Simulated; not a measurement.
**ZrH2 (quintet): correlated methods under varied settings at angle H2–Zr1–H3 = 125.8°**

What do other methods and options give for ZrH2 (quintet) at this geometry, and how long do they take?

Computed with an electronic-structure code, Gaussian basis. Level: the settings change from run to run.

25 further runs of the same task are left out: 18 for a known fault of the program, 7 that didn't finish.

## Step 1: What is computed

The geometry derives from a PBE0/def2-TZVP stationary point (not a proven minimum). One angle is set to the value named; bond lengths are kept. No spin-orbit coupling is included. Elements past krypton take def2 core potentials.

3 atoms, charge 0, spin multiplicity 5.

Atoms are counted from 1 here; the program's logs count them from 0.

Bond lengths: Zr1–H2 1.969 Å, Zr1–H3 1.969 Å. Angles: H2–Zr1–H3 125.8°.

Geometry (Å):

```xyz
3

Zr   -0.0194    0.0000    0.0000
H     0.8775    0.0000   -1.7527
H     0.8775    0.0000    1.7527
```

## Step 2: CCSDT(Q) on ROHF/def2-SVP

Input file in.yaml:

```yaml
crystal:
  periodic: [false, false, false]
  atoms:
    - {symbol: Zr, position_ang: [-0.019391, 0.000000, 0.000000]}
    - {symbol: H, position_ang: [0.877486, 0.000000, -1.752651]}
    - {symbol: H, position_ang: [0.877486, 0.000000, 1.752651]}
basis:
  gaussian: {orbitals: def2-SVP}
magnetization: {spin_polarized: false, initial_magnetization: 4}
correlation: {method: ccsdt_q, electrons: outside_noble_gas}
accuracy: high
output: {forces: true}
```

Started as:

```console
$ dft run in.yaml --threads 1 --pin off --events-out ev --progress --plain --max-ram 2393MiB
```

The program printed:

```text
Functional definition: HF
  name "HF"
  cite "Fock, Z. Phys. 61, 126 (1930) doi:10.1007/BF01340294"
  parent pbe
  exchange = exact_x
  correlation = 0
837 factors; integrals over basis functions are off by at most 2.6e-9 eV
mean field evaluation 1: about -1290.4250 eV, gradient 7.6e0 eV
mean field evaluation 2: about -1290.4328 eV, gradient 7.5e0 eV
mean field evaluation 4: about -1291.2605 eV, gradient 1.1e0 eV
mean field evaluation 8: about -1291.3039 eV, gradient 1.6e-2 eV
mean field evaluation 16: about -1291.3039 eV, gradient 3.4e-3 eV
mean field evaluation 32: about -1292.0129 eV, gradient 6.2e-4 eV
mean field evaluation 64: about -1291.3039 eV, gradient 1.3e-3 eV
mean field evaluation 96: about -1290.1426 eV, gradient 8.3e0 eV
mean field evaluation 128: about -1290.3454 eV, gradient 2.4e0 eV
mean field evaluation 160: about -1291.8302 eV, gradient 1.2e0 eV
mean field evaluation 192: about -1291.0211 eV, gradient 4.8e-1 eV
mean field evaluation 224: about -1290.4615 eV, gradient 1.6e0 eV
mean field evaluation 256: about -1291.9208 eV, gradient 6.4e-1 eV
mean field evaluation 288: about -1291.9917 eV, gradient 5.6e-1 eV
mean field evaluation 320: about -1290.7561 eV, gradient 9.7e-2 eV
mean field evaluation 352: about -1291.9448 eV, gradient 1.2e0 eV
mean field evaluation 384: about -1291.6239 eV, gradient 3.9e-1 eV
mean field evaluation 416: about -1291.6552 eV, gradient 3.8e-1 eV
mean field evaluation 448: about -1291.6200 eV, gradient 7.6e-1 eV
mean field evaluation 480: about -1291.3956 eV, gradient 6.4e-3 eV
mean field evaluation 512: about -1291.1312 eV, gradient 1.3e0 eV
mean field evaluation 544: about -1289.3031 eV, gradient 9.6e0 eV
mean field evaluation 576: about -1291.3957 eV, gradient 1.3e-3 eV
mean field evaluation 608: about -1287.0223 eV, gradient 6.2e0 eV
mean field evaluation 640: about -1291.0930 eV, gradient 3.8e-1 eV
mean field evaluation 672: about -1291.1336 eV, gradient 1.1e0 eV
mean field evaluation 704: about -1290.2181 eV, gradient 1.3e0 eV
mean field evaluation 736: about -1288.1649 eV, gradient 1.9e-2 eV
mean field evaluation 768: about -1290.9734 eV, gradient 2.6e-1 eV
mean field evaluation 800: about -1290.1900 eV, gradient 4.5e0 eV
mean field evaluation 832: about -1290.3667 eV, gradient 5.1e-1 eV
mean field evaluation 864: about -1290.6276 eV, gradient 2.0e-3 eV
mean field evaluation 896: about -1290.0788 eV, gradient 4.7e0 eV
mean field evaluation 928: about -1290.1484 eV, gradient 1.9e0 eV
mean field evaluation 960: about -1290.3760 eV, gradient 1.4e0 eV
mean field evaluation 992: about -1289.0224 eV, gradient 8.8e0 eV
mean field evaluation 1024: about -1289.7120 eV, gradient 3.6e-1 eV
mean field evaluation 1056: about -1289.4365 eV, gradient 8.5e-5 eV
mean field evaluation 1088: about -1289.3750 eV, gradient 7.6e-4 eV
mean field evaluation 1120: about -1289.5616 eV, gradient 2.0e-1 eV
mean field evaluation 1152: about -1291.2118 eV, gradient 1.5e-3 eV
mean field evaluation 1184: about -1290.4254 eV, gradient 3.4e0 eV
mean field evaluation 1216: about -1290.3921 eV, gradient 2.5e-1 eV
mean field evaluation 1248: about -1290.3901 eV, gradient 4.7e-3 eV
mean field evaluation 1280: about -1289.8457 eV, gradient 9.9e-1 eV
mean field evaluation 1312: about -1289.8251 eV, gradient 9.4e-1 eV
mean field evaluation 1344: about -1290.0569 eV, gradient 2.9e0 eV
mean field evaluation 1376: about -1290.3899 eV, gradient 2.0e-1 eV
mean field evaluation 1408: about -1289.1365 eV, gradient 1.3e0 eV
mean field evaluation 1440: about -1289.1546 eV, gradient 1.8e0 eV
mean field evaluation 1472: about -1291.0686 eV, gradient 2.9e-4 eV
mean field evaluation 1504: about -1289.7192 eV, gradient 6.2e-4 eV
mean field -1292.01288497 eV, -47.4805977650 hartree, gradient 2.0e-8 eV, S^2 6.000000; 52 other end points of the search recorded, 0 dependent functions left out
mean field evaluation 1536: about -1292.1136 eV, gradient 1.1e-4 eV
mean field evaluation 1568: about -1291.0249 eV, gradient 2.8e0 eV
mean field evaluation 1600: about -1291.9317 eV, gradient 1.4e-4 eV
mean field evaluation 1632: about -1291.5810 eV, gradient 3.2e-3 eV
mean field evaluation 1664: about -1291.9092 eV, gradient 9.7e-1 eV
mean field evaluation 1696: about -1291.5748 eV, gradient 3.5e-1 eV
determinant -1292.01288497 eV, -47.4805977650 hartree, with singles and doubles -1293.75885346 eV, -47.5447609233 hartree
determinant -1291.82814223 eV, -47.4738085942 hartree, with singles and doubles -1293.61618651 eV, -47.5395180098 hartree
determinant -1291.62965636 eV, -47.4665143732 hartree, with singles and doubles -1293.43127593 eV, -47.5327226714 hartree
determinant -1291.60873879 eV, -47.4657456666 hartree, with singles and doubles -1293.28041778 eV, -47.5271787364 hartree
determinant -1291.39565055 eV, -47.4579148182 hartree, with singles and doubles -1293.08564775 eV, -47.5200210699 hartree
determinant -1291.30394044 eV, -47.4545445341 hartree, with singles and doubles -1293.78997482 eV, -47.5459046122 hartree
determinant -1291.21183026 eV, -47.4511595474 hartree, with singles and doubles -1293.68672271 eV, -47.5421101671 hartree
determinant -1291.12517829 eV, -47.4479751462 hartree, with singles and doubles -1292.87764856 eV, -47.5123772405 hartree
determinant -1291.06862315 eV, -47.4458967828 hartree, with singles and doubles -1292.74100114 eV, -47.5073555408 hartree
determinant -1290.98076286 eV, -47.4426679768 hartree, with singles and doubles -1293.48328681 eV, -47.5346340358 hartree
determinant -1290.75492364 eV, -47.4343685386 hartree, with singles and doubles -1293.24414437 eV, -47.5258457132 hartree
determinant -1290.62762521 eV, -47.4296904077 hartree, with singles and doubles -1293.13078344 eV, -47.5216797761 hartree
determinant -1290.40573809 eV, -47.4215362065 hartree, with singles and doubles -1292.71237736 eV, -47.5063036359 hartree
determinant -1290.39347193 eV, -47.4210854333 hartree, with singles and doubles -1292.69977312 eV, -47.5058404387 hartree
determinant -1290.39062224 eV, -47.4209807093 hartree, with singles and doubles -1292.95198045 eV, -47.5151088873 hartree
determinant -1290.39006769 eV, -47.4209603297 hartree, with singles and doubles -1293.00781832 eV, -47.5171608911 hartree
determinant -1290.30984661 eV, -47.4180122596 hartree, with singles and doubles -1292.84530097 eV, -47.5111884888 hartree
determinant -1290.21984640 eV, -47.4147048127 hartree, with singles and doubles -1292.77198661 eV, -47.5084942358 hartree
determinant -1290.17629603 eV, -47.4131043663 hartree, with singles and doubles -1292.78236037 eV, -47.5088754641 hartree
determinant -1290.01775251 eV, -47.4072779992 hartree, with singles and doubles -1292.55642440 eV, -47.5005724705 hartree
determinant -1289.85797983 eV, -47.4014064616 hartree, with singles and doubles -1292.38877554 eV, -47.4944114884 hartree
determinant -1289.82679509 eV, -47.4002604437 hartree, with singles and doubles -1292.33961407 eV, -47.4926048378 hartree
determinant -1289.75281687 eV, -47.3975417940 hartree, with singles and doubles -1292.16219423 eV, -47.4860847790 hartree
determinant -1289.72665891 eV, -47.3965805067 hartree, with singles and doubles -1291.41388698 eV, -47.4585849949 hartree
determinant -1289.71924667 eV, -47.3963081121 hartree, with singles and doubles -1292.25784056 eV, -47.4895997167 hartree
determinant -1289.59446374 eV, -47.3917224238 hartree, with singles and doubles -1292.21102212 eV, -47.4878791709 hartree
determinant -1289.56180754 eV, -47.3905223309 hartree, with singles and doubles -1292.22395951 eV, -47.4883546112 hartree
determinant -1289.43652679 eV, -47.3859183481 hartree, with singles and doubles -1291.84412084 eV, -47.4743957973 hartree
determinant -1289.41060104 eV, -47.3849655942 hartree, with singles and doubles -1291.82197752 eV, -47.4735820455 hartree
determinant -1289.37495005 eV, -47.3836554445 hartree, with singles and doubles -1291.96869276 eV, -47.4789737313 hartree
determinant -1292.01288497 eV, -47.4805977650 hartree, with singles and doubles -1293.77543332 eV, -47.5453702220 hartree
determinant -1291.82814223 eV, -47.4738085942 hartree, with singles and doubles -1293.65002567 eV, -47.5407615757 hartree
determinant -1291.62965636 eV, -47.4665143732 hartree, with singles and doubles -1293.46147426 eV, -47.5338324392 hartree
determinant -1291.60873879 eV, -47.4657456666 hartree, with singles and doubles -1293.29012863 eV, -47.5275356037 hartree
determinant -1291.30394044 eV, -47.4545445341 hartree, with singles and doubles -1293.82299719 eV, -47.5471181621 hartree
determinant -1291.21183026 eV, -47.4511595474 hartree, with singles and doubles -1293.71858213 eV, -47.5432809794 hartree
determinant -1290.98076286 eV, -47.4426679768 hartree, with singles and doubles -1293.52640725 eV, -47.5362186827 hartree
determinant -1290.75492364 eV, -47.4343685386 hartree, with singles and doubles -1293.28853010 eV, -47.5274768587 hartree
4 core orbitals not correlated: weight in the atoms' cores, before any rotation towards them, 0.998 or more for the frozen orbitals, at most 0.002 for the correlated occupied ones
reference -1291.30394044 eV, -47.4545445341 hartree; 5, 1 occupied and 32, 36 virtual orbitals, 837 factors
second order -1.78677859 eV of doubles, -0.14193360 eV of singles
cycle   1  -1.95556094 eV  change   -5.3e-1 eV  update   7.3e-2
cycle   2  -2.43777329 eV  change   -4.8e-1 eV  update   4.5e-2
cycle   3  -2.54127358 eV  change   -1.0e-1 eV  update   2.3e-2
cycle   4  -2.61696262 eV  change   -7.6e-2 eV  update   1.4e-2
cycle   5  -2.59302093 eV  change    2.4e-2 eV  update   9.1e-3
cycle   6  -2.64788962 eV  change   -5.5e-2 eV  update   6.5e-3
cycle   7  -2.64429883 eV  change    3.6e-3 eV  update   4.3e-3
cycle   8  -2.64768123 eV  change   -3.4e-3 eV  update   2.8e-3
cycle   9  -2.65669953 eV  change   -9.0e-3 eV  update   2.1e-3
cycle  10  -2.65485888 eV  change    1.8e-3 eV  update   1.5e-3
cycle  11  -2.65676894 eV  change   -1.9e-3 eV  update   1.1e-3
cycle  12  -2.65754368 eV  change   -7.7e-4 eV  update   8.6e-4
cycle  13  -2.65767892 eV  change   -1.4e-4 eV  update   7.1e-4
cycle  14  -2.65818586 eV  change   -5.1e-4 eV  update   5.9e-4
cycle  15  -2.65870830 eV  change   -5.2e-4 eV  update   4.9e-4
cycle  16  -2.65800605 eV  change    7.0e-4 eV  update   4.3e-4
cycle  17  -2.65798156 eV  change    2.4e-5 eV  update   3.6e-4
cycle  18  -2.65819258 eV  change   -2.1e-4 eV  update   3.0e-4
cycle  19  -2.65825021 eV  change   -5.8e-5 eV  update   2.2e-4
cycle  20  -2.65842741 eV  change   -1.8e-4 eV  update   1.9e-4
cycle  21  -2.65855883 eV  change   -1.3e-4 eV  update   1.2e-4
cycle  22  -2.65856839 eV  change   -9.6e-6 eV  update   1.0e-4
cycle  23  -2.65845824 eV  change    1.1e-4 eV  update   7.1e-5
cycle  24  -2.65845867 eV  change   -4.3e-7 eV  update   5.2e-5
cycle  25  -2.65852228 eV  change   -6.4e-5 eV  update   3.8e-5
cycle  26  -2.65853587 eV  change   -1.4e-5 eV  update   3.0e-5
cycle  27  -2.65849574 eV  change    4.0e-5 eV  update   2.5e-5
cycle  28  -2.65848222 eV  change    1.4e-5 eV  update   1.9e-5
cycle  29  -2.65847969 eV  change    2.5e-6 eV  update   1.6e-5
cycle  30  -2.65847734 eV  change    2.4e-6 eV  update   1.3e-5
cycle  31  -2.65847635 eV  change    9.9e-7 eV  update   1.1e-5
cycle  32  -2.65846712 eV  change    9.2e-6 eV  update   1.0e-5
cycle  33  -2.65845548 eV  change    1.2e-5 eV  update   8.0e-6
cycle  34  -2.65845503 eV  change    4.5e-7 eV  update   7.0e-6
cycle  35  -2.65846639 eV  change   -1.1e-5 eV  update   5.7e-6
cycle  36  -2.65847208 eV  change   -5.7e-6 eV  update   4.8e-6
cycle  37  -2.65846491 eV  change    7.2e-6 eV  update   3.8e-6
cycle  38  -2.65846011 eV  change    4.8e-6 eV  update   2.9e-6
cycle  39  -2.65845986 eV  change    2.6e-7 eV  update   2.4e-6
cycle  40  -2.65846178 eV  change   -1.9e-6 eV  update   1.9e-6
cycle  41  -2.65846240 eV  change   -6.2e-7 eV  update   1.5e-6
cycle  42  -2.65846107 eV  change    1.3e-6 eV  update   1.1e-6
cycle  43  -2.65846000 eV  change    1.1e-6 eV  update   8.9e-7
cycle  44  -2.65845938 eV  change    6.2e-7 eV  update   6.4e-7
cycle  45  -2.65845957 eV  change   -1.9e-7 eV  update   4.4e-7
cycle  46  -2.65845981 eV  change   -2.4e-7 eV  update   2.8e-7
cycle  47  -2.65845978 eV  change    3.0e-8 eV  update   2.0e-7
cycle  48  -2.65845989 eV  change   -1.1e-7 eV  update   1.7e-7
cycle  49  -2.65846004 eV  change   -1.5e-7 eV  update   1.4e-7
cycle  50  -2.65846011 eV  change   -7.7e-8 eV  update   1.0e-7
cycle  51  -2.65846017 eV  change   -6.0e-8 eV  update   9.1e-8
cycle  52  -2.65846019 eV  change   -1.5e-8 eV  update   7.8e-8
cycle  53  -2.65846023 eV  change   -3.8e-8 eV  update   6.7e-8
cycle  54  -2.65846020 eV  change    2.2e-8 eV  update   5.8e-8
cycle  55  -2.65846022 eV  change   -1.6e-8 eV  update   5.3e-8
cycle  56  -2.65846021 eV  change    1.0e-8 eV  update   5.2e-8
cycle  57  -2.65846018 eV  change    2.6e-8 eV  update   4.6e-8
cycle  58  -2.65846015 eV  change    3.7e-8 eV  update   3.5e-8
cycle  59  -2.65846012 eV  change    2.6e-8 eV  update   2.8e-8
cycle  60  -2.65846011 eV  change    1.3e-8 eV  update   2.3e-8
cycle  61  -2.65846009 eV  change    1.9e-8 eV  update   1.9e-8
cycle  62  -2.65846007 eV  change    2.2e-8 eV  update   1.4e-8
cycle  63  -2.65846006 eV  change    8.9e-9 eV  update   9.6e-9
cycle  64  -2.65846006 eV  change   5.7e-10 eV  update   6.9e-9
cycle  65  -2.65846006 eV  change   -2.9e-9 eV  update   5.2e-9
cycle  66  -2.65846006 eV  change   -3.3e-9 eV  update   3.8e-9
cycle  67  -2.65846006 eV  change   -1.5e-9 eV  update   2.8e-9
cycle  68  -2.65846006 eV  change    1.1e-9 eV  update   2.0e-9
cycle  69  -2.65846006 eV  change  -3.1e-11 eV  update   1.5e-9
cycle  70  -2.65846006 eV  change   -1.5e-9 eV  update   1.0e-9
cycle  71  -2.65846007 eV  change   -1.4e-9 eV  update  7.8e-10
cycle  72  -2.65846007 eV  change  -3.8e-10 eV  update  5.3e-10
cycle  73  -2.65846007 eV  change  -2.0e-10 eV  update  4.1e-10
cycle  74  -2.65846007 eV  change  -1.2e-10 eV  update  2.6e-10
perturbative correction -0.00408301 eV, -0.0001500480 hartree
WARN: these amplitudes may be one of several solutions (largest doubles amplitude 0.14, level shift 7.49 eV)
the calculation of the forces begins
mean field evaluation 1728: about -1291.2971 eV, gradient 3.5e-2 eV
Total energy: -1293.96648352 eV, -47.5523911875 hartree
Atom 0 at    -0.019391     0.000000     0.000000 Å, force     0.172677    -0.000000    -0.000000 eV/Å
Atom 1 at     0.877486     0.000000    -1.752651 Å, force    -0.086339     0.000000    -0.313941 eV/Å
Atom 2 at     0.877486     0.000000     1.752651 Å, force    -0.086339     0.000000     0.313941 eV/Å
Dipole moment:    -0.115052    -0.000000     0.000000 e Å
```

Wall time 73 s (1 thread of Intel Xeon 6975P-C, shared host); peak memory 0.96 GiB.

From the report: correlation -2.6625 eV; T1 0.045; largest double amplitude 0.14. The report flags that the cluster equations may have other roots.

(Continued in part 2 of 2.)
